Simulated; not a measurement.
# ScHO2: energy landscapes, part 2 of 2

The task, for ScHO2: disturb the structure and relax it again.

DFT LDA, scalar-relativistic, plane waves, PAW. The steps go on from the part before.

## 7. The disturbed cell, one point

Contents of input.yaml:

```yaml
crystal:
  lattice:
    - [1.5817010402, -2.739586564, 0.0]
    - [1.5817010402, 0.9131955213, 4.4551447484]
    - [-4.7451031205, -2.739586564, 0.0]
  atoms:
    - { symbol: Sc, position: [0.5649252463, 0.0559696379, 0.4861670068] }
    - { symbol: Sc, position: [1.0168695967, -0.020172301, 0.0262753008] }
    - { symbol: H, position: [0.5603666256, 0.4999144624, 0.0248653946] }
    - { symbol: H, position: [-0.0841622903, 0.5215082973, 0.5157928512] }
    - { symbol: O, position: [0.4743100107, 0.8013130869, 0.1109350857] }
    - { symbol: O, position: [0.0141326301, 0.6850198065, 0.5440023847] }
    - { symbol: O, position: [0.5508268641, 0.2616926891, 0.8952486289] }
    - { symbol: O, position: [-0.0972686832, 0.194754321, 0.3967133472] }
basis:
  ecutwfc: 420
kpoints:
  mp_grid: { grid: [8, 6, 4] }
hamiltonian:
  xc: lda
scf:
  occupations: { method: gaussian, width: 0.05 }
output:
  forces: true
  stress: true
  eigenvalues: true
```

Run with:

```bash
$ dft run input.yaml --threads 1 --pin off --max-ram 2560MiB --backend cpu --events-out ev --progress --plain --runs-dir out
```

Standard output, shortened:

```text
Warning: RAYON_NUM_THREADS=1 ignored (pool sized by the plan → 1); use --threads N
[...]
Pseudopotentials: kind: paw
Pseudopotential: Sc, paw, valence charge 11, recommended cutoff 420 eV (normal), Sc.paw
Pseudopotential: H, paw, valence charge 1, recommended cutoff 420 eV (normal), H.paw
Pseudopotential: O, paw, valence charge 6, recommended cutoff 420 eV (normal), O.paw
Functional definition: SPW92
[...]
Crystal: 8 atoms, lattice volume = 77.220 Å³
Basis set: ecut = 420 eV, 1495 PW (Γ)
Bands: 32, of which v1, the nominal top of the filled ones, is band 24 counted from 1 (23 counted from 0)
Symmetry: 1 space group operations
Space group: P1 (ITA 1), of the structure as read, at distance tolerance 4.3e-5 Å
k-points: 100 of 192 (time reversal used)
[...]
SCF iter   1: F=—  HF=-6434.062541 eV  |F-HF|=—  |Δ(HF+E_count)|=         —  Δρ=2.24e-2  dr2=3.98e-1  ethr=1.77e-3  ⟨swp⟩=6.0  Hψ=13904  notcnv=0  defer=1
[...]
SCF iter   9: F=-6433.959901 eV  HF=-6433.959901 eV  |F-HF|=2.64e-8  |Δ(HF+E_count)|=   1.81e-8  Δρ=7.58e-6  dr2=3.56e-8  ethr=2.08e-10  ⟨swp⟩=8.2  Hψ=12995  notcnv=0
[...]
SCF converged after 9 iterations
Free energy (F): -6433.959901 eV
[...]
E sigma→0 (E₀):  -6433.959901 eV
Fermi energy:    8.352800 eV
[...]
--- Forces (eV/Å), atoms counted from 1 ---
  atom   1  Sc   -22.18478754     7.74100921   -10.80865708
  atom   2  Sc     3.91357147     4.10925909     0.37046819
  atom   3  H      0.37821064     0.79131856    -1.61415960
  atom   4  H     -4.68996352     3.54892936   -11.97550938
  atom   5  O      1.29881269    -1.25007230    -1.18176985
  atom   6  O      4.44382958    -3.90422542    17.01314565
  atom   7  O     -1.51104560    -0.94749202    -0.22976725
  atom   8  O     18.35156146   -10.08884809     8.42653000
[...]
--- Stress (GPa, compression-positive) ---
       56.370293     -22.542190      27.709950
      -22.542190      21.149588     -21.496911
       27.709949     -21.496911      41.788795
  P = ⅓ Tr σ = 39.7696 GPa (397.696 kbar)
--- Band table (eV; the first three rows and the last of 100) ---
[...]
```

Run time: 25 s. Hardware: 1 thread of Arm Neoverse V1, shared host; peak memory 0.43 GiB.

## 8. Relaxing from there

input.yaml: that of step 7 with these lines changed.

```diff
@@ -26 +26,6 @@
   eigenvalues: true
+relax:
+  adjacent_minimum: "off"
+  f_tol: 0.01
+  max_steps: 80
+  cell: { stress_tol: 0.1 }
```

Run with:

```bash
$ dft run input.yaml --threads 1 --pin off --max-ram 2560MiB --backend cpu --events-out ev --progress --plain --runs-dir out
```

Standard output:

```text
Warning: RAYON_NUM_THREADS=1 ignored (pool sized by the plan → 1); use --threads N
[... 8 set-up lines as earlier in the session ...]
Crystal: 8 atoms, lattice volume = 77.220 Å³
Basis set: ecut = 420 eV, 1495 PW (Γ)
Bands: 32, of which v1, the nominal top of the filled ones, is band 24 counted from 1 (23 counted from 0)
[... 2 set-up lines as earlier in the session ...]
k-points: 100 of 192 (time reversal used)
[... 12 set-up lines as earlier in the session ...]
SCF iter   1: F=—  HF=-6434.062541 eV  |F-HF|=—  |Δ(HF+E_count)|=         —  Δρ=2.24e-2  dr2=3.98e-1  ethr=1.77e-3  ⟨swp⟩=6.0  Hψ=13904  notcnv=0  defer=1
preconditioner: auto → Resta (q_TF=auto, 2.520 Å⁻¹)  ε∞=3.6  [insulator: Δε(μ)=3.532 eV  Ē_g=17.390 eV  σ=0.050 eV  W_gap=1.00  n_scr=26 (ndim 8)  ℏωp=28.0 eV  f_vac=0.067  D(μ)=0.00/eV (n_scr^D=0)  ε∞_Penn≈3.6]
SCF iter   2: F=—  HF=-6433.973855 eV  |F-HF|=—  |Δ(HF+E_count)|=   8.87e-2  Δρ=1.02e-2  dr2=4.78e-2  ethr=8.29e-4  ⟨swp⟩=2.2  Hψ=5810  notcnv=0  defer=168
SCF iter   3: F=—  HF=-6433.963026 eV  |F-HF|=—  |Δ(HF+E_count)|=   1.08e-2  Δρ=4.18e-3  dr2=1.29e-2  ethr=9.95e-5  ⟨swp⟩=2.2  Hψ=5066  notcnv=0  defer=168
SCF iter   4: F=—  HF=-6433.960313 eV  |F-HF|=—  |Δ(HF+E_count)|=   2.71e-3  Δρ=1.55e-3  dr2=1.84e-3  ethr=2.68e-5  ⟨swp⟩=2.4  Hψ=5124  notcnv=0  defer=168
SCF iter   5: F=—  HF=-6433.959934 eV  |F-HF|=—  |Δ(HF+E_count)|=   3.79e-4  Δρ=5.57e-4  dr2=2.42e-4  ethr=3.84e-6  ⟨swp⟩=2.2  Hψ=5012  notcnv=0  defer=168
SCF iter   6: F=—  HF=-6433.959897 eV  |F-HF|=—  |Δ(HF+E_count)|=   3.66e-5  Δρ=1.53e-4  dr2=1.82e-5  ethr=5.04e-7  ⟨swp⟩=2.1  Hψ=4605  notcnv=0  defer=168
SCF iter   7: F=—  HF=-6433.959900 eV  |F-HF|=—  |Δ(HF+E_count)|=   3.12e-6  Δρ=4.52e-5  dr2=1.37e-6  ethr=3.80e-8  ⟨swp⟩=2.3  Hψ=4652  notcnv=0  defer=168
SCF iter   8: F=—  HF=-6433.959901 eV  |F-HF|=—  |Δ(HF+E_count)|=   6.50e-7  Δρ=1.22e-5  dr2=1.07e-7  ethr=2.84e-9  ⟨swp⟩=2.3  Hψ=4855  notcnv=0  defer=168
SCF iter   9: F=-6433.959901 eV  HF=-6433.959901 eV  |F-HF|=2.63e-8  |Δ(HF+E_count)|=   1.73e-8  Δρ=7.57e-6  dr2=3.55e-8  ethr=2.08e-10  ⟨swp⟩=10.6  Hψ=13661  notcnv=0
SCF 1 converged in 9 iterations: F = -6433.959901 eV  dr2 = 3.55e-8
relax step   1: F+E_penalty+E_count = -6433.95990088 eV  Δ(F+E_penalty+E_count) = +0.000e0 eV  max|allowed force component| = 2.218e1 eV/Å  Δτ_max = 0.0000 Å  P = +39.770 GPa  Ω = 77.220 Å³  (9 SCF iters, dr2 threshold 1.00e-7 eV, accepted)
Crystal: 8 atoms, lattice volume = 78.395 Å³
Basis set: ecut = 420 eV, 1523 PW (Γ)
Initial density: handed on by an earlier stage of this run
Initial wavefunctions: those handed on with the density
iter 1 solved again at ethr=1.60e-3 eV; its pass at ethr=3.10e-3 eV (dr2=7.70e-1 eV) is discarded
SCF iter   1: F=—  HF=-6439.587275 eV  |F-HF|=—  |Δ(HF+E_count)|=         —  Δρ=3.69e-2  dr2=7.80e-1  ethr=1.60e-3  ⟨swp⟩=1.2  Hψ=19089  notcnv=0
preconditioner: auto → Resta (q_TF=auto, 2.514 Å⁻¹)  ε∞=3.6  [insulator: Δε(μ)=4.249 eV  Ē_g=17.266 eV  σ=0.050 eV  W_gap=1.00  n_scr=26 (ndim 8)  ℏωp=27.8 eV  f_vac=0.082  D(μ)=0.00/eV (n_scr^D=0)  ε∞_Penn≈3.6]
SCF iter   2: F=—  HF=-6439.388484 eV  |F-HF|=—  |Δ(HF+E_count)|=   1.99e-1  Δρ=1.58e-2  dr2=1.27e-1  ethr=1.60e-3  ⟨swp⟩=2.7  Hψ=5503  notcnv=0  defer=10
SCF iter   3: F=—  HF=-6439.358532 eV  |F-HF|=—  |Δ(HF+E_count)|=   3.00e-2  Δρ=7.12e-3  dr2=2.77e-2  ethr=2.64e-4  ⟨swp⟩=2.7  Hψ=6083  notcnv=0  defer=215
SCF iter   4: F=—  HF=-6439.352639 eV  |F-HF|=—  |Δ(HF+E_count)|=   5.89e-3  Δρ=1.62e-3  dr2=1.32e-3  ethr=5.78e-5  ⟨swp⟩=2.0  Hψ=4901  notcnv=0  defer=230
SCF iter   5: F=—  HF=-6439.352560 eV  |F-HF|=—  |Δ(HF+E_count)|=   7.86e-5  Δρ=5.90e-4  dr2=2.02e-4  ethr=2.75e-6  ⟨swp⟩=2.0  Hψ=4227  notcnv=0  defer=230
SCF iter   6: F=—  HF=-6439.352556 eV  |F-HF|=—  |Δ(HF+E_count)|=   3.92e-6  Δρ=2.40e-4  dr2=4.15e-5  ethr=4.21e-7  ⟨swp⟩=2.0  Hψ=4590  notcnv=0  defer=230
SCF iter   7: F=—  HF=-6439.352554 eV  |F-HF|=—  |Δ(HF+E_count)|=   1.83e-6  Δρ=5.59e-5  dr2=2.97e-6  ethr=8.65e-8  ⟨swp⟩=2.0  Hψ=4174  notcnv=0  defer=230
SCF iter   8: F=-6439.352554 eV  HF=-6439.352555 eV  |F-HF|=2.36e-7  |Δ(HF+E_count)|=   3.74e-7  Δρ=2.71e-5  dr2=4.72e-7  ethr=1.67e-9  ⟨swp⟩=10.6  Hψ=14985  notcnv=0
SCF 2 converged in 8 iterations: F = -6439.352554 eV  dr2 = 4.72e-7
relax step   2: F+E_penalty+E_count = -6439.35255430 eV  Δ(F+E_penalty+E_count) = -5.393e0 eV  max|allowed force component| = 8.805e0 eV/Å  Δτ_max = 0.1945 Å  P = +14.247 GPa  Ω = 78.395 Å³  energy of the carried Pulay correction = -6.381e-3 eV  (8 SCF iters, dr2 threshold 8.00e-7 eV, accepted)
Crystal: 8 atoms, lattice volume = 76.223 Å³
Basis set: ecut = 420 eV, 1481 PW (Γ)
iter 1 solved again at ethr=6.65e-4 eV; its pass at ethr=3.10e-3 eV (dr2=3.19e-1 eV) is discarded
SCF iter   1: F=—  HF=-6441.281125 eV  |F-HF|=—  |Δ(HF+E_count)|=         —  Δρ=2.46e-2  dr2=3.21e-1  ethr=6.65e-4  ⟨swp⟩=1.1  Hψ=20440  notcnv=0
preconditioner: auto → Resta (q_TF=auto, 2.526 Å⁻¹)  ε∞=3.6  [insulator: Δε(μ)=4.530 eV  Ē_g=17.404 eV  σ=0.050 eV  W_gap=1.00  n_scr=26 (ndim 8)  ℏωp=28.2 eV  f_vac=0.073  D(μ)=0.00/eV (n_scr^D=0)  ε∞_Penn≈3.6]
SCF iter   2: F=—  HF=-6441.199715 eV  |F-HF|=—  |Δ(HF+E_count)|=   8.14e-2  Δρ=1.23e-2  dr2=7.32e-2  ethr=6.65e-4  ⟨swp⟩=2.9  Hψ=5473  notcnv=0  defer=9
SCF iter   3: F=—  HF=-6441.182895 eV  |F-HF|=—  |Δ(HF+E_count)|=   1.68e-2  Δρ=5.10e-3  dr2=1.57e-2  ethr=1.53e-4  ⟨swp⟩=2.4  Hψ=5426  notcnv=0  defer=21
SCF iter   4: F=—  HF=-6441.179371 eV  |F-HF|=—  |Δ(HF+E_count)|=   3.52e-3  Δρ=1.16e-3  dr2=7.71e-4  ethr=3.26e-5  ⟨swp⟩=2.0  Hψ=5365  notcnv=0  defer=51
SCF iter   5: F=—  HF=-6441.179370 eV  |F-HF|=—  |Δ(HF+E_count)|=   1.14e-6  Δρ=3.28e-4  dr2=7.96e-5  ethr=1.61e-6  ⟨swp⟩=2.1  Hψ=4203  notcnv=0  defer=51
SCF iter   6: F=—  HF=-6441.179386 eV  |F-HF|=—  |Δ(HF+E_count)|=   1.56e-5  Δρ=2.58e-4  dr2=4.07e-5  ethr=1.66e-7  ⟨swp⟩=2.1  Hψ=4733  notcnv=0  defer=51
SCF iter   7: F=—  HF=-6441.179379 eV  |F-HF|=—  |Δ(HF+E_count)|=   6.80e-6  Δρ=4.15e-5  dr2=1.02e-6  ethr=8.48e-8  ⟨swp⟩=2.0  Hψ=4397  notcnv=0  defer=51
SCF iter   8: F=-6441.179379 eV  HF=-6441.179379 eV  |F-HF|=9.74e-8  |Δ(HF+E_count)|=   4.23e-7  Δρ=1.62e-5  dr2=1.61e-7  ethr=1.67e-9  ⟨swp⟩=7.1  Hψ=12527  notcnv=0
SCF 3 converged in 8 iterations: F = -6441.179379 eV  dr2 = 1.61e-7
relax step   3: F+E_penalty+E_count = -6441.17937910 eV  Δ(F+E_penalty+E_count) = -1.827e0 eV  max|allowed force component| = 3.276e0 eV/Å  Δτ_max = 0.2000 Å  P = +9.649 GPa  Ω = 76.223 Å³  energy of the carried Pulay correction = +5.489e-3 eV  (8 SCF iters, dr2 threshold 8.00e-7 eV, accepted)
[... from here on, the SCF cycles and remarks between the steps are left out ...]
relax step   4: F+E_penalty+E_count = -6441.72899635 eV  Δ(F+E_penalty+E_count) = -5.496e-1 eV  max|allowed force component| = 4.278e-1 eV/Å  Δτ_max = 0.1502 Å  P = -0.119 GPa  Ω = 78.177 Å³  energy of the carried Pulay correction = -5.199e-3 eV  (8 SCF iters, dr2 threshold 8.00e-7 eV, accepted)
relax step   5: F+E_penalty+E_count = -6441.73497735 eV  Δ(F+E_penalty+E_count) = -5.981e-3 eV  max|allowed force component| = 3.795e-1 eV/Å  Δτ_max = 0.0661 Å  P = -0.487 GPa  Ω = 78.840 Å³  energy of the carried Pulay correction = -8.770e-3 eV  (7 SCF iters, dr2 threshold 8.00e-7 eV, accepted)
relax step   6: F+E_penalty+E_count = -6441.75492277 eV  Δ(F+E_penalty+E_count) = -1.995e-2 eV  max|allowed force component| = 1.688e-1 eV/Å  Δτ_max = 0.0229 Å  P = -0.224 GPa  Ω = 78.535 Å³  energy of the carried Pulay correction = -7.134e-3 eV  (6 SCF iters, dr2 threshold 8.00e-7 eV, accepted)
relax step   7: F+E_penalty+E_count = -6441.75806275 eV  Δ(F+E_penalty+E_count) = -3.140e-3 eV  max|allowed force component| = 4.198e-2 eV/Å  Δτ_max = 0.0171 Å  P = -0.047 GPa  Ω = 78.785 Å³  energy of the carried Pulay correction = -8.476e-3 eV  (6 SCF iters, dr2 threshold 8.00e-7 eV, accepted)
relax step   8: F+E_penalty+E_count = -6441.75841071 eV  Δ(F+E_penalty+E_count) = -3.480e-4 eV  max|allowed force component| = 5.800e-3 eV/Å  Δτ_max = 0.0030 Å  P = -0.020 GPa  Ω = 78.762 Å³  energy of the carried Pulay correction = -8.349e-3 eV  (5 SCF iters, dr2 threshold 1.10e-7 eV, accepted)
relax step   9: F+E_penalty+E_count = -6441.76775187 eV  Δ(F+E_penalty+E_count) = -9.341e-3 eV  max|allowed force component| = 6.749e-3 eV/Å  Δτ_max = 0.0000 Å  P = +0.180 GPa  Ω = 78.762 Å³  stress off target by 2.36e-1 GPa  SCF on the basis re-selected at this cell (its energy is not comparable with the rows above)  (6 SCF iters)
relax step  10: F+E_penalty+E_count = -6441.76724531 eV  Δ(F+E_penalty+E_count) = +5.066e-4 eV  max|allowed force component| = 5.993e-3 eV/Å  Δτ_max = 0.0050 Å  P = +0.034 GPa  Ω = 78.884 Å³  energy of the carried Pulay correction = -6.593e-4 eV  (5 SCF iters, dr2 threshold 1.39e-7 eV, accepted)
iter 1 solved again at ethr=1.44e-8 eV; its pass at ethr=3.10e-3 eV (dr2=6.89e-6 eV) is discarded
SCF iter   1: F=—  HF=-6441.767946 eV  |F-HF|=—  |Δ(HF+E_count)|=         —  Δρ=6.63e-5  dr2=1.71e-7  ethr=1.44e-8  ⟨swp⟩=3.6  Hψ=21892  notcnv=0
SCF iter   2: F=—  HF=-6441.767949 eV  |F-HF|=—  |Δ(HF+E_count)|=   3.41e-6  Δρ=3.34e-5  dr2=4.74e-8  ethr=3.56e-10  ⟨swp⟩=2.0  Hψ=4393  notcnv=0
SCF iter   3: F=—  HF=-6441.767950 eV  |F-HF|=—  |Δ(HF+E_count)|=   8.18e-7  Δρ=9.22e-6  dr2=1.34e-8  ethr=9.87e-11  ⟨swp⟩=2.0  Hψ=4400  notcnv=0
SCF iter   4: F=—  HF=-6441.767950 eV  |F-HF|=—  |Δ(HF+E_count)|=   5.27e-8  Δρ=1.52e-6  dr2=1.01e-9  ethr=2.79e-11  ⟨swp⟩=2.0  Hψ=4355  notcnv=0
SCF iter   5: F=—  HF=-6441.767950 eV  |F-HF|=—  |Δ(HF+E_count)|=   1.56e-9  Δρ=1.09e-6  dr2=7.68e-10  ethr=1.00e-12  ⟨swp⟩=5.7  Hψ=11471  notcnv=0
SCF iter   6: F=-6441.767950 eV  HF=-6441.767950 eV  |F-HF|=6.37e-12  |Δ(HF+E_count)|=  6.64e-11  Δρ=1.35e-7  dr2=5.29e-12  ethr=1.00e-12  ⟨swp⟩=3.0  Hψ=11325  notcnv=0
SCF 11 converged in 6 iterations: F = -6441.767950 eV  dr2 = 5.29e-12
relax step  11: F+E_penalty+E_count = -6441.76795018 eV  Δ(F+E_penalty+E_count) = -7.049e-4 eV  max|allowed force component| = 5.871e-3 eV/Å  Δτ_max = 0.0000 Å  P = +0.040 GPa  Ω = 78.884 Å³  stress off target by 7.20e-2 GPa  SCF on the basis re-selected at this cell (its energy is not comparable with the rows above)  (6 SCF iters)
basis re-selected at this cell: Δ(F+E_penalty+E_count) = -7.049e-4 eV, ΔP = +0.007 GPa vs the last step (what re-selecting the basis moved, of the pressure what is left beyond the Pulay correction that the steps carried, after the strain that the cell walked since its last selection, with what the two solves' SCF thresholds leave and, on support functions, any second-order correction that the steps lacked; it is no measure of the basis error at this ecutwfc). This SCF's stress stands 7.20e-2 GPa from its target on what of the cell is left free (relax.cell.stress_tol is 1.00e-1 GPa) and its largest allowed force component is 5.87e-3 eV/Å (relax.f_tol is 1.00e-2 eV/Å): within both
SCF converged after 6 iterations
Free energy (F): -6441.767950 eV
Harris-Foulkes:  -6441.767950 eV  (|F-HF|=6.37e-12)
Internal energy: -6441.767950 eV  (E = F + TS)
E sigma→0 (E₀):  -6441.767950 eV
Fermi energy:    7.966708 eV
--- Per-component energies (eV) ---
  E_band       = -394.430167
  E_kinetic    = 1256.359174
  E_local      = -3436.663697  (includes V_loc(G=0)·N_el)
  E_nonlocal   = 366.849110
  E_hartree    = 1229.086559
  E_xc         = -518.944275
  E_vxc        = -659.734902  (∫ρ·V_xc dr)
  E_paw        = -2407.894278  (= ΣΔE_a)
  E_vpaw       = -379.421014  (= ΣTr[D̂ρ^β])
  E_aug_tail   = 0.008077  (compensation charges beyond the density's cutoff)
  E_ewald      = -2931.566152
  E_core_change = 0.997531  (= ΣΔE_core)
  E_smearing   = -0.000000  (= −TS)
  E_closure    = -0.000000  (closes the sum)
  Σ components = -6441.767950   (vs F -6441.767950, Δ=0.00e0)
--- Forces (eV/Å), atoms counted from 1 ---
  atom   1  Sc    -0.00587072    -0.00319897    -0.00144889
  atom   2  Sc     0.00575599     0.00343872     0.00106045
  atom   3  H      0.00007692     0.00005745    -0.00301514
  atom   4  H     -0.00011272    -0.00005615     0.00301514
  atom   5  O      0.00432761     0.00235235     0.00008370
  atom   6  O      0.00086769     0.00047398     0.00138938
  atom   7  O     -0.00083916    -0.00052681    -0.00128688
  atom   8  O     -0.00420563    -0.00254058     0.00020199
  max |Σ_I F_I| component: 2.48e-7 eV/Å
--- Stress (GPa, compression-positive) ---
        0.052310       0.018861      -0.015117
        0.018861       0.031495      -0.008774
       -0.015117      -0.008774       0.036387
  P = ⅓ Tr σ = 0.0401 GPa (0.401 kbar)
--- Band table (eV; the first three rows and the last of 100) ---
  k-point 0: bands = ["-40.5399", "-40.4557", "-20.0017", "-19.6538", "-19.4420", "-19.3745", "-19.2407", "-19.2397", "-11.6950", "-11.2397", "-9.1239", "-9.1027", "-0.6810", "0.3207", "3.1345", "3.2982", "3.4598", "3.5658", "4.1021", "4.6563", "4.9830", "5.3650", "5.3855", "5.5479", "10.1822", "10.8683", "10.9346", "10.9910", "11.8593", "12.2176", "12.2296", "13.7107"]
  k-point 1: bands = ["-40.5291", "-40.4666", "-19.9059", "-19.6277", "-19.4732", "-19.3575", "-19.3563", "-19.2572", "-11.5401", "-11.2025", "-9.2728", "-9.1814", "-0.4809", "0.2854", "3.1292", "3.2668", "3.5690", "3.6853", "4.0415", "4.7084", "4.8600", "5.0265", "5.2350", "5.6117", "10.2719", "10.8081", "11.1605", "11.2121", "11.8178", "12.0921", "12.6428", "13.1519"]
  k-point 2: bands = ["-40.5115", "-40.4844", "-19.7208", "-19.5998", "-19.5395", "-19.5275", "-19.3295", "-19.2857", "-11.3268", "-11.2037", "-9.4263", "-9.2753", "-0.2242", "0.2040", "3.0520", "3.4131", "3.8090", "3.8391", "3.9729", "4.0402", "4.9093", "4.9480", "5.1318", "5.6963", "10.4902", "10.4953", "11.5188", "11.5764", "11.6868", "11.8233", "12.7060", "12.9441"]
  k-point 99: bands = ["-40.4571", "-40.4571", "-20.0057", "-20.0057", "-19.4433", "-19.4433", "-19.3699", "-19.3699", "-11.2405", "-11.2405", "-9.0588", "-9.0587", "0.2399", "0.2399", "3.1065", "3.1066", "3.4006", "3.4006", "4.1306", "4.1306", "4.6802", "4.6802", "5.1439", "5.1440", "10.1214", "10.1214", "11.8560", "11.8561", "12.2187", "12.2187", "13.6342", "13.6343"]
--- Relaxed structure (9 steps of the walk, 9 accepted, 2 SCFs on fresh bases) ---
  F+E_penalty+E_count = -6441.76795018 eV   max|allowed force component| = 5.871e-3 eV/Å   (the final SCF, on the basis selected at the relaxed cell)
  cell:  # Å, volume = 78.8835 Å³
    - [1.5848454416082778, -2.745016081766791, -1.0726398607879524e-5]
    - [1.5912219950926327, 0.9187043088095063, 4.530076146126103]
    - [-4.759979424539985, -2.7481586569104217, -0.006489542365192111]
  atoms:
    - { symbol: Sc, position: [0.5000054409461341, 0.006581444031047826, 0.49259539927722396] }
    - { symbol: Sc, position: [1.0000014559758357, -0.0065774631692102166, 0.007406726837938606] }
    - { symbol: H, position: [0.4999992988470743, 0.46165726228865095, -0.01357996941824674] }
    - { symbol: H, position: [-1.6557639322599852e-8, 0.5383459157036596, 0.5135799040318596] }
    - { symbol: O, position: [0.49999479939285135, 0.7795860443173013, 0.09161979777644494] }
    - { symbol: O, position: [-1.4077140440730327e-6, 0.7718477827213562, 0.5915622577644922] }
    - { symbol: O, position: [0.4999999591780014, 0.2281512545847847, 0.9084377085365926] }
    - { symbol: O, position: [4.6993178671982114e-7, 0.22040775962240913, 0.40837817509369456] }
```

Wall time 5 min (1 thread of Arm Neoverse V1, shared host); peak memory 0.46 GiB.

Step by step:

| step | energy from step 1 (eV/cell) | largest force component (eV/Å) | pressure (GPa) | volume (Å³) |
| --- | --- | --- | --- | --- |
| 1 | 0.0000 | 22.1848 | 39.77 | 77.22 |
| 2 | -5.3927 | 8.8050 | 14.25 | 78.40 |
| 3 | -7.2195 | 3.2760 | 9.65 | 76.22 |
| 4 | -7.7691 | 0.4278 | -0.12 | 78.18 |
| 5 | -7.7751 | 0.3795 | -0.49 | 78.84 |
| 6 | -7.7950 | 0.1688 | -0.22 | 78.54 |
| 7 | -7.7982 | 0.0420 | -0.05 | 78.79 |
| 8 | -7.7985 | 0.0058 | -0.02 | 78.76 |
| 9 | -7.8079 | 0.0067 | 0.18 | 78.76 |
| 10 | -7.8073 | 0.0060 | 0.03 | 78.88 |
| 11 | -7.8080 | 0.0059 | 0.04 | 78.88 |

Step 1 is the start. Steps 9, 11 each repeat the geometry before them on a plane-wave basis chosen anew, so the energy can jump there without any move.

|  | before | after | change |
| --- | --- | --- | --- |
| a (Å) | 3.163 | 3.170 | +0.2 % |
| b (Å) | 4.815 | 4.889 | +1.5 % |
| c (Å) | 5.479 | 5.496 | +0.3 % |
| α (°) | 112.29 | 112.15 | -0.1 % |
| volume (Å³/atom) | 9.65 | 9.86 | +2.2 % |
| shortest distance (Å) | 0.805 | 1.057 | +31.3 % |
| space group (0.01 Å) | P1 | P2_1/m | changed |

## 9. Outcome

The summary covers parts 1 to 2. Changes of volume or cell count from the first structure of part 1.

| quantity | value |
| --- | --- |
| cost of the disturbance (symmetry broken, then relaxed, step 6) | 970.1 meV/atom |
| end of the relaxation, from the reference (symmetry broken, then relaxed, step 6) | -5.9 meV/atom |
| final space group (symmetry broken, then relaxed, step 6) | P2_1/m (tolerance 0.05 Å; reference R-3m) |
| volume change (symmetry broken, then relaxed, step 6) | +2.15 % |

**Reading.** Symmetry broken, then relaxed, step 6: it ends 5.9 meV/atom below the reference in P2_1/m: the more symmetric structure was not the lowest nearby. Where forces pass 15 eV/Å atoms stand far too close, the PAW spheres overlap strongly and those numbers are rough.
